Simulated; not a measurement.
# GaN: interstitial Cu, part 2 of 4

Aim: put interstitial Cu into a supercell of GaN (P6_3mc host), relax it, and see where its spin, its levels and any extra charge sit.

DFT PBE, scalar-relativistic, plane waves, PAW. The steps go on from the part before.

## (4) The neutral defect

The COD entry's cell or inner coordinates are ideal or old and differ from later refinements, so a difference from it is no clean test against experiment.

The input, input.yaml:

```yaml
crystal:
  lattice:
    - [-4.77, 2.753961, 5.166]
    - [4.77, -2.753961, 5.166]
    - [4.77, 8.261882, -5.166]
  atoms:
    - { symbol: Ga, position: [0.8310856839, 0.1636107809, -0.000606836] }
    - { symbol: Ga, position: [0.3319199329, 0.6653192339, -0.0023837368] }
    - { symbol: Ga, position: [0.1570988891, -0.0138949411, 0.1598873072], spin: 0.2 }
    - { symbol: Ga, position: [0.6645909194, 0.4979007022, 0.1649696001] }
    - { symbol: Ga, position: [0.496931792, 0.8317306119, 0.3337859472] }
    - { symbol: Ga, position: [-0.0096269383, 0.3300824318, 0.3337395422], spin: 0.2 }
    - { symbol: Ga, position: [0.8333488373, 0.6666489368, 0.5025570459] }
    - { symbol: Ga, position: [0.3310152226, 0.1599942212, 0.507678558], spin: 0.2 }
    - { symbol: Ga, position: [0.1654590331, 0.4979633933, 0.6681247553] }
    - { symbol: Ga, position: [0.6680762737, 0.0014886505, 0.6699353066] }
    - { symbol: Ga, position: [0.4989835778, 0.3328091414, 0.8343666494] }
    - { symbol: Ga, position: [-0.0016139647, 0.8321818186, 0.8331879909] }
    - { symbol: Ga, position: [0.4177304668, 0.0795598983, -0.0043766269] }
    - { symbol: Ga, position: [0.9122022999, 0.579518056, -0.0008832085] }
    - { symbol: Ga, position: [0.7450317334, 0.910427189, 0.164443023] }
    - { symbol: Ga, position: [0.2466362605, 0.4225903325, 0.1562201093] }
    - { symbol: Ga, position: [0.0781389012, 0.7519733327, 0.3337770588] }
    - { symbol: Ga, position: [0.5995906253, 0.2441345081, 0.3337549734] }
    - { symbol: Ga, position: [0.4241289995, 0.6000791021, 0.5112969833] }
    - { symbol: Ga, position: [0.9144036138, 0.0797828975, 0.5030889058] }
    - { symbol: Ga, position: [0.7559117536, 0.4176678403, 0.6719295116] }
    - { symbol: Ga, position: [0.2468542599, 0.9141805, 0.6684360658] }
    - { symbol: Ga, position: [0.0829083473, 0.2472337476, 0.8327284603] }
    - { symbol: Ga, position: [0.5839418441, 0.7482798458, 0.8348272979] }
    - { symbol: "N", position: [0.0166580225, 0.3516434007, -0.0031818392] }
    - { symbol: "N", position: [0.5191383641, 0.852208744, -0.0013705278] }
    - { symbol: "N", position: [0.3580092917, 0.1840140754, 0.1604086347], spin: 0.2 }
    - { symbol: "N", position: [0.8531872406, 0.6858251119, 0.1660287119] }
    - { symbol: "N", position: [0.690127367, 0.0148565754, 0.3337803125] }
    - { symbol: "N", position: [0.1872361741, 0.5290985812, 0.3337381208], spin: 0.2 }
    - { symbol: "N", position: [0.0209050203, 0.85355601, 0.5015245115] }
    - { symbol: "N", position: [0.5314045051, 0.3573745091, 0.5071561266] }
    - { symbol: "N", position: [0.3536083743, 0.6886016335, 0.6707194391] }
    - { symbol: "N", position: [0.8543178234, 0.1873159012, 0.6689083189] }
    - { symbol: "N", position: [0.6864477576, 0.5200463788, 0.8338561062] }
    - { symbol: "N", position: [0.1863421687, 0.0199441417, 0.8336900538] }
    - { symbol: "N", position: [0.6052301748, 0.2709852787, -0.0003542231] }
    - { symbol: "N", position: [0.1012651592, 0.7643141795, -0.0031884948] }
    - { symbol: "N", position: [0.9302684075, 0.0997040694, 0.1641641984] }
    - { symbol: "N", position: [0.4399135511, 0.6077533394, 0.1656090787] }
    - { symbol: "N", position: [0.2696131157, 0.9353987103, 0.333785088] }
    - { symbol: "N", position: [0.770828985, 0.4416992309, 0.3337635487] }
    - { symbol: "N", position: [0.6080544771, 0.775888799, 0.5019517441] }
    - { symbol: "N", position: [0.0998762177, 0.2693172071, 0.5033407711] }
    - { symbol: "N", position: [0.9393634417, 0.6050958694, 0.6678965817] }
    - { symbol: "N", position: [0.4382316187, 0.1012827997, 0.6707555151] }
    - { symbol: "N", position: [0.2708631942, 0.4359302222, 0.8338676841] }
    - { symbol: "N", position: [0.7707626511, 0.9358147032, 0.8336649732] }
    - { symbol: Cu, position: [0.2966985482, 0.292794412, 0.3337597323], spin: 0.2 }
magnetization:
  spin_polarized: true
basis:
  ecutwfc: 420
  fft_grid_basis: typed
kpoints:
  mp_grid: { grid: [2, 2, 2] }
hamiltonian:
  xc: pbe
  pseudopotentials: { kind: paw }
scf:
  occupations: { method: gaussian, width: 0.05 }
output:
  forces: true
  stress: false
  eigenvalues: true
  bader: true
  write_density: true
  volumetric_format: npy
  populations: true
```

Launch:

```console
$ dft run input.yaml --threads 8 --pin off --max-ram 16384MiB --backend cpu --events-out ev --progress --plain --runs-dir out
```

What it wrote:

```text
Warning: RAYON_NUM_THREADS=8 ignored (pool sized by the plan → 8); use --threads N
Engine: dft, aarch64-unknown-linux-gnu
Pseudopotentials: kind: paw
Pseudopotential: Ga, paw, valence charge 13, recommended cutoff 420 eV (normal), Ga.paw
Pseudopotential: N, paw, valence charge 5, recommended cutoff 420 eV (normal), N.paw
Pseudopotential: Cu, paw, valence charge 19, recommended cutoff 420 eV (normal), Cu.paw
Functional definition: PBE
  parameter kappa = 0.804
  parameter beta = 0.06672455060314922
  exchange = pbe_x(kappa = kappa, mu = beta*pi^2/3)
  correlation = pbe_c(beta = beta)
Crystal: 49 atoms, lattice volume = 542.901 Å³
Basis set: ecut = 420 eV, 10589 PW (Γ), exchange–correlation on 108×108×150 points (8 copies of the dense FFT grid, shifted against one another)
Bands: 276, of which v1, the nominal top of the filled ones, is band 226 counted from 1 (225 counted from 0)
Symmetry: 1 space group operations
Space group: P1 (ITA 1), of the structure as read, at distance tolerance 8.2e-5 Å
Magnetic group: BNS 1.1 (UNI 1), of the structure as read, at distance tolerance 8.2e-5 Å
k-points: 8
Non-local potential: Ga, projectors of the file, l = 0: 2, l = 1: 2, l = 2: 3, l = 3: 1
Non-local potential: N, projectors of the file, l = 0: 2, l = 1: 2, l = 2: 1
Non-local potential: Cu, projectors of the file, l = 0: 3, l = 1: 2, l = 2: 3, l = 3: 1
PAW form: soft (Blöchl's): semilocal exchange-correlation on the pseudo side does not see the compensation charge
PAW one-centre angular grid: Ga, 590 points (default); XC on 64 Gauss nodes
PAW one-centre angular grid: N, 110 points (default); XC on 64 Gauss nodes
PAW one-centre angular grid: Cu, 590 points (default); XC on 64 Gauss nodes
Initial density: superposition of atomic densities (chi_scale 0.1, normalization cell, long waves kept (reshape's long-wave potential 0.19 eV rms))
Starting moments: Σ|m| = 1.2 μB on 6 of 49 sites
Initial wavefunctions: pseudopotential atomic-orbital guess
Functional: x = pbe(κ = 0.804, μ = 0.2195149727645171), c = pbe(β = 0.06672455060314922)
SCF iter   1: F=—  HF=-106664.972014 eV  |F-HF|=—  |Δ(HF+E_count)|=         —  Δρ=5.46e-2 (↑5.21e-2 ↓5.46e-2)  dr2=5.96e1  dr2_m=3.54e-1  M=0.010 μB ∫|m|=0.169 μB  β_m=0.30  ethr=3.10e-3  ⟨swp⟩=5.8  Hψ=14886  notcnv=0  defer=26
preconditioner: auto → Resta (q_TF=auto, 2.645 Å⁻¹)  ε∞=5.0  [insulator: Δε(μ)=0.148 eV  Ē_g=16.790 eV  σ=0.050 eV  W_gap=0.96  n_scr=172 (ndim 8)  ℏωp=33.5 eV  f_vac=0.000  D(μ)=0.69/eV (n_scr^D=0)  ε∞_Penn≈5.0]
spin=Collinear: Resta preconditioning applied to the charge; magnetization (m = ρ↑ − ρ↓) channel mixes plain (no charge-response kernel on spin).
SCF iter   2: F=—  HF=-106653.001751 eV  |F-HF|=—  |Δ(HF+E_count)|=    1.20e1  Δρ=3.16e-2 (↑2.96e-2 ↓3.16e-2)  dr2=1.81e1  dr2_m=1.78e-1  M=0.050 μB ∫|m|=0.129 μB  β_m=0.30  ethr=3.10e-3  ⟨swp⟩=2.0  Hψ=6272  notcnv=0  defer=696
SCF iter   3: F=—  HF=-106648.814750 eV  |F-HF|=—  |Δ(HF+E_count)|=    4.19e0  Δρ=1.46e-2 (↑1.44e-2 ↓1.46e-2)  dr2=2.25e0  dr2_m=8.94e-2  M=0.090 μB ∫|m|=0.140 μB  β_m=0.30  ethr=3.10e-3  ⟨swp⟩=3.2  Hψ=7668  notcnv=0  defer=699
[... 5 lines left out ...]
spin-set hold released at iteration 7 (site moments contracting): the magnetisation degrees of freedom join the quasi-Newton model from the next iteration; the mixer history was flushed
[... 10 lines left out ...]
SCF iter  18: F=—  HF=-106648.569967 eV  |F-HF|=—  |Δ(HF+E_count)|=   1.99e-7  Δρ=2.59e-6 (↑2.11e-6 ↓2.59e-6)  dr2=7.86e-8  dr2_m=6.78e-9  M=0.001 μB ∫|m|=0.001 μB  β_m=0.93  ethr=2.22e-11  ⟨swp⟩=4.2  Hψ=17785  notcnv=0
SCF iter  19: F=—  HF=-106648.569967 eV  |F-HF|=—  |Δ(HF+E_count)|=   7.28e-9  Δρ=1.10e-6 (↑8.10e-7 ↓1.10e-6)  dr2=1.10e-8  dr2_m=1.60e-9  M=-0.000 μB ∫|m|=0.000 μB  β_m=0.97  ethr=1.74e-11  ⟨swp⟩=4.3  Hψ=12913  notcnv=0
SCF iter  20: F=-106648.569967 eV  HF=-106648.569967 eV  |F-HF|=1.53e-8  |Δ(HF+E_count)|=   3.42e-9  Δρ=9.43e-7 (↑9.43e-7 ↓8.41e-7)  dr2=1.21e-8  dr2_m=2.07e-10  M=-0.000 μB ∫|m|=0.000 μB  ethr=2.45e-12  ⟨swp⟩=3.1  Hψ=11776  notcnv=0
SCF 1 converged in 20 iterations: F = -106648.569967 eV  dr2 = 1.21e-8
WARN: the starting moments were not kept: the SCF closed with an absolute magnetisation of 3.0e-4 μB, where they sum to 1.2 μB in size (6 sites). That is at most 0.1 of that sum. Measured as dr2_m measures the in/out step, that magnetisation stands 5.9e-9 eV from none, at or under the dr2_threshold of 1.0e-7 eV: it is no larger than a step whose dr2_m would equal this threshold. The system may hold no moment; this SCF shows only that its start led to no more than that. To try another start: raise the starting moments (crystal.atoms[].spin, magnetization.per_species, magnetization.initial_magnetization, or on a non-collinear deck that types none of these the spinor_matrix: blocks that start its atoms; where the total moment is fixed, keep their sum and leave initial_magnetization as it is; typed ones take the place of any that the run laid by itself, positive ones on a crystal's lanthanoids without a Hubbard term where scf.initial_density.shell_occupations: [] is typed) or, if the notice of its spin-set hold's release reads "site moments contracting" or "site moments show no strong build", lengthen the hold (scf.mixing.spin_hold: { on: { confirm: 4 } }). Each may lead to a state that holds a moment. A second SCF, from the converged charge density, with the starting moments and any scf.initial_density.shell_occupations laid on it anew, would have followed, and was not run: the deck does not ask for one (magnetization.retry_lost_moments is false, the default). To let it run, set magnetization.retry_lost_moments: true and run the deck again, where that key's refused combinations let it; where memory then withholds it, that run's warning says so.
SCF converged after 20 iterations
Magnetization: -0.0003 μB (225.4999 up, 225.5001 down)
Absolute magnetization: 0.0003 μB (∫|ρ↑−ρ↓|, with the PAW one-centre terms)
Spin contamination: 0.0000 ħ² per cell (⟨S²⟩ above its minimum at these occupations)
Per-site moments (μB) at R_I (Å): [(-3.356578649771663e-7, 0.7961736416498141), (-1.4997054445640462e-7, 0.7950658963642974), (-1.624002919837133e-6, 0.7833217313155674), (1.525090351007405e-8, 0.7966329272356891), (-3.035677211190569e-7, 0.7968344075033723), (-2.6741459904140747e-6, 0.786784547317517), (9.540235223176893e-9, 0.7966463006451131), (-1.5472512649788461e-6, 0.7833087800440829), (-3.3994200371402217e-7, 0.7961506525231825), (-1.5406253590729686e-7, 0.7950686259838782), (-4.093275044022957e-8, 0.7969839662206875), (-3.853519221790261e-8, 0.7969886374752613), (-1.395835260286001e-6, 0.7906319984217876), (-2.614654214242759e-8, 0.7943736557247374), (-1.1678504943661241e-6, 0.7965299379988782), (-3.514475222512462e-7, 0.784215451609172), (-3.5167876554431483e-6, 0.7922327137401525), (4.919625959775836e-8, 0.7844912630148659), (-2.6978292111851995e-7, 0.784208295720117), (-1.1736952014266788e-6, 0.7965377236169785), (-1.3336389292264705e-6, 0.7906177373297583), (-2.481062861316108e-8, 0.794369674749714), (-1.0991497004051589e-8, 0.7956551857003062), (-1.5606836939392476e-8, 0.7956550700350361), (-1.5321259277671883e-6, 0.784215451609172), (-3.229791397302109e-6, 0.7950658963642974), (-1.1469626093610162e-5, 0.7906319984217876), (-2.6516870306471757e-6, 0.7967974705995898), (-2.353442206341052e-6, 0.7844912630148659), (-8.045679597069483e-6, 0.7922327137401525), (-2.696402805459352e-6, 0.7968203851417959), (-1.5548389651260308e-5, 0.7906177373297583), (-1.4381525852108563e-6, 0.784208295720117), (-3.173927125782973e-6, 0.7950686259838782), (-4.6897170806894075e-7, 0.7943736557247374), (-4.885746848688213e-7, 0.794369674749714), (-3.110071571490779e-6, 0.7966329272356891), (-1.4238448276875057e-7, 0.7833217313155674), (-1.635141500546938e-5, 0.7961736416498141), (-2.912937508214666e-6, 0.7875224261578927), (-8.560497419249475e-6, 0.7968344075033723), (-1.8692072262554471e-6, 0.786784547317517), (-2.810494549574115e-6, 0.7875763467276102), (-1.6239158002484267e-5, 0.7961506525231825), (-3.0539299384397715e-6, 0.7966463006451131), (-5.461579033820592e-8, 0.7833087800440829), (-5.152708375314971e-7, 0.7964956212556357), (-5.148129409813358e-7, 0.7964805222665691), (-1.2097374676589961e-5, 0.8286562558187526)]
Free energy (F): -106648.569967 eV
Harris-Foulkes:  -106648.569967 eV  (|F-HF|=1.53e-8)
Internal energy: -106648.562915 eV  (E = F + TS)
E sigma→0 (E₀):  -106648.566441 eV
Entropy (-TS):   -0.007053 eV (-0.144 meV/atom)
Fermi energy:    13.675542 eV
--- Per-component energies (eV) ---
  E_band       = -350.389292
  E_kinetic    = 6264.447424
  E_local      = -52303.859998  (includes V_loc(G=0)·N_el)
  E_nonlocal   = 11788.511531
  E_hartree    = 24102.619417
  E_xc         = -3193.722083
  E_vxc        = -3352.218159  (∫ρ·V_xc dr)
  E_paw        = -52554.007422  (= ΣΔE_a)
  E_vpaw       = -10952.524003  (= ΣTr[D̂ρ^β])
  E_aug_tail   = 0.000459  (compensation charges beyond the density's cutoff)
  E_ewald      = -40752.552242
  E_smearing   = -0.007053  (= −TS)
  E_closure    = 0.000000  (closes the sum)
  Σ components = -106648.569967   (vs F -106648.569967, Δ=0.00e0)
--- Forces (eV/Å), atoms counted from 1 ---
  atom   1  Ga    -0.00277842    -0.00406077     0.02734459
  atom   2  Ga     0.01417705    -0.00568911    -0.00568283
  atom   3  Ga     0.00949620     0.01566140     0.03677211
  atom   4  Ga     0.00118784     0.01701364    -0.01025628
  atom   5  Ga    -0.01031927     0.00695398     0.01271264
  atom   6  Ga    -0.00345991     0.00297703     0.03569905
  atom   7  Ga    -0.01121824    -0.00751650    -0.00684322
  atom   8  Ga    -0.00826574    -0.01860809     0.03872490
  atom   9  Ga     0.00476570     0.00388972     0.02931103
  atom  10  Ga     0.00803513    -0.00931003    -0.00716824
  atom  11  Ga    -0.01059655    -0.01301041     0.00271315
  atom  12  Ga     0.00621297     0.01354234     0.00401889
  atom  13  Ga     0.00777320    -0.00067348    -0.01839633
  atom  14  Ga    -0.00987494     0.01456771    -0.00034900
  atom  15  Ga     0.01350644     0.01156993    -0.00484137
  atom  16  Ga     0.00302798     0.03625667    -0.01646345
  atom  17  Ga    -0.00466453     0.00441614    -0.02770995
  atom  18  Ga     0.03176395    -0.01599650    -0.02187763
  atom  19  Ga    -0.02837018    -0.01863549    -0.01189451
  atom  20  Ga    -0.00383864    -0.01627168    -0.00947348
  atom  21  Ga     0.00582760    -0.00809775    -0.01628799
  atom  22  Ga    -0.01802954     0.00046084    -0.00211883
  atom  23  Ga     0.01263525     0.01266491    -0.00270160
  atom  24  Ga    -0.00506377    -0.02013389    -0.00088022
  atom  25  N     -0.00192332    -0.00366614     0.01077875
  atom  26  N     -0.01155540     0.00243916     0.00782611
  atom  27  N     -0.01144362    -0.00971685    -0.00618774
  atom  28  N     -0.00024784    -0.01488204    -0.01061876
  atom  29  N      0.00070299    -0.00184968     0.00173268
  atom  30  N     -0.00233811     0.00273843    -0.02052330
  atom  31  N      0.01077693     0.00691287    -0.00932246
  atom  32  N      0.00149669     0.01022166    -0.00816435
  atom  33  N      0.00172158     0.00411809     0.00902960
  atom  34  N     -0.00551887     0.00823245     0.00793545
  atom  35  N      0.00936365     0.00806458     0.00006575
  atom  36  N     -0.00133075    -0.01130240     0.00177882
  atom  37  N     -0.00403630    -0.00917251    -0.00165050
  atom  38  N     -0.00560686    -0.00964751    -0.00125500
  atom  39  N     -0.00837814     0.01284724    -0.01960172
  atom  40  N     -0.00676657    -0.01231352     0.01802252
  atom  41  N      0.02205210    -0.01362356    -0.02666385
  atom  42  N     -0.00279932     0.00016573     0.00163028
  atom  43  N      0.00738730     0.01003569     0.01814443
  atom  44  N     -0.01624663     0.00220505    -0.01842090
  atom  45  N      0.00562049     0.00847306    -0.00271155
  atom  46  N      0.00665000     0.00938248    -0.00020927
  atom  47  N      0.00048159    -0.00172807     0.00073948
  atom  48  N      0.00333485     0.00139117     0.00068874
  atom  49  Cu     0.00667517    -0.00129668     0.02260468
  max |Σ_I F_I| component: 1.20e-6 eV/Å
--- Band table (eV; the first three rows and the last of 16) ---
[... 4 lines left out ...]
--- Löwdin populations: 49 sites ---
  site symbol       q [e]    m [muB]
     0     Ga     12.2290    -0.0000
     1     Ga     12.2267    -0.0000
     2     Ga     12.3182    -0.0000
     3     Ga     12.2205    -0.0000
     4     Ga     12.2226    -0.0000
     5     Ga     12.3263    -0.0000
     6     Ga     12.2204    -0.0000
     7     Ga     12.3182    -0.0000
     8     Ga     12.2290    -0.0000
     9     Ga     12.2267    -0.0000
    10     Ga     12.2267    -0.0000
    11     Ga     12.2266     0.0000
    12     Ga     12.2312    -0.0000
    13     Ga     12.2268    -0.0000
    14     Ga     12.2321    -0.0000
    15     Ga     12.2955    -0.0000
    16     Ga     12.2385    -0.0000
    17     Ga     12.3047    -0.0000
    18     Ga     12.2956    -0.0000
    19     Ga     12.2321    -0.0000
    20     Ga     12.2312    -0.0000
    21     Ga     12.2268    -0.0000
    22     Ga     12.2270     0.0000
    23     Ga     12.2270    -0.0000
    24      N      5.7408    -0.0000
    25      N      5.7442    -0.0000
    26      N      5.7766    -0.0000
    27      N      5.7436    -0.0000
    28      N      5.7407    -0.0000
    29      N      5.7756    -0.0000
    30      N      5.7436    -0.0000
    31      N      5.7766    -0.0000
    32      N      5.7408    -0.0000
    33      N      5.7441    -0.0000
    34      N      5.7432    -0.0000
    35      N      5.7432    -0.0000
    36      N      5.7440    -0.0000
    37      N      5.7369     0.0000
    38      N      5.7381    -0.0000
    39      N      5.7426    -0.0000
    40      N      5.7385    -0.0000
    41      N      5.7359    -0.0000
    42      N      5.7426    -0.0000
    43      N      5.7381    -0.0000
    44      N      5.7440    -0.0000
    45      N      5.7369     0.0000
    46      N      5.7428    -0.0000
    47      N      5.7428    -0.0000
    48     Cu     18.1616    -0.0000
  spilling = 0.002179 (of n_electrons = 451.000000)
--- Bader charges: 49 sites ---
  site symbol  charge [e]  shift [e]    m [muB]
     0     Ga      1.5653     0.0130     0.0000
     1     Ga      1.5663     0.0131     0.0000
     2     Ga      1.5009     0.0112     0.0000
     3     Ga      1.5750     0.0130     0.0000
     4     Ga      1.5733     0.0128     0.0000
     5     Ga      1.4968     0.0111     0.0000
     6     Ga      1.5751     0.0129     0.0000
     7     Ga      1.5008     0.0112     0.0000
     8     Ga      1.5653     0.0130     0.0000
     9     Ga      1.5664     0.0131     0.0000
    10     Ga      1.5657     0.0131     0.0000
    11     Ga      1.5657     0.0131     0.0000
    12     Ga      1.5737     0.0132     0.0000
    13     Ga      1.5663     0.0131     0.0000
    14     Ga      1.5620     0.0132     0.0000
    15     Ga      1.5102     0.0115     0.0000
    16     Ga      1.5630     0.0132     0.0000
    17     Ga      1.5071     0.0115     0.0000
    18     Ga      1.5102     0.0115     0.0000
    19     Ga      1.5621     0.0132     0.0000
    20     Ga      1.5737     0.0132     0.0000
    21     Ga      1.5662     0.0131     0.0000
    22     Ga      1.5649     0.0132     0.0000
    23     Ga      1.5649     0.0132     0.0000
    24      N     -1.5709     0.0132     0.0000
    25      N     -1.5761     0.0135     0.0000
    26      N     -1.5345     0.0101     0.0000
    27      N     -1.5770     0.0132     0.0000
    28      N     -1.5718     0.0130     0.0000
    29      N     -1.5307     0.0105     0.0000
    30      N     -1.5770     0.0132     0.0000
    31      N     -1.5344     0.0101     0.0000
    32      N     -1.5710     0.0132     0.0000
    33      N     -1.5761     0.0135     0.0000
    34      N     -1.5753     0.0134     0.0000
    35      N     -1.5753     0.0134     0.0000
    36      N     -1.5764     0.0133     0.0000
    37      N     -1.5715     0.0133     0.0000
    38      N     -1.5465     0.0119     0.0000
    39      N     -1.5731     0.0130     0.0000
    40      N     -1.5421     0.0117     0.0000
    41      N     -1.5685     0.0131     0.0000
    42      N     -1.5731     0.0130     0.0000
    43      N     -1.5465     0.0119     0.0000
    44      N     -1.5764     0.0133     0.0000
    45      N     -1.5715     0.0133     0.0000
    46      N     -1.5758     0.0132     0.0000
    47      N     -1.5758     0.0132     0.0000
    48     Cu      0.3268     0.0011    -0.0001
  estimated error of the sums over rays = 6.2e-4 e
```

Wall time 2.8 min (8 threads of Arm Neoverse V1, shared host); peak memory 5.8 GiB.

Density of the defect cell less that of the perfect one in a lattice plane of the grid's cell (edges 7.55 and 7.55 Å, at 0.334 of the third edge), which holds Ga and N and Cu.

Ten even steps from ' ' (-9.85 e/Å³) to '@' (50.87 e/Å³):
```
................................................
................................................
................................................
................................................
..::..  ........................................
................................................
................................................
................................................
................................................
................................................
................................................
................................................
..  ........::----::..........................::
..........::==@@**::........  ................::
............--++--::......    --::..............
..............::............::::................
................................................
................................................
................................................
................................................
```
Columns run along the first of these edges and rows up along the second, over one cell in 24 and 20 even steps from the bottom left corner. Atoms in the plane (fractional): Ga at (0.50, 0.83), Ga at (0.99, 0.33), Ga at (0.08, 0.75), Ga at (0.60, 0.24), N at (0.69, 0.01), N at (0.19, 0.53), N at (0.27, 0.94), N at (0.77, 0.44), Cu at (0.30, 0.29).

(Continued in part 3 of 4.)
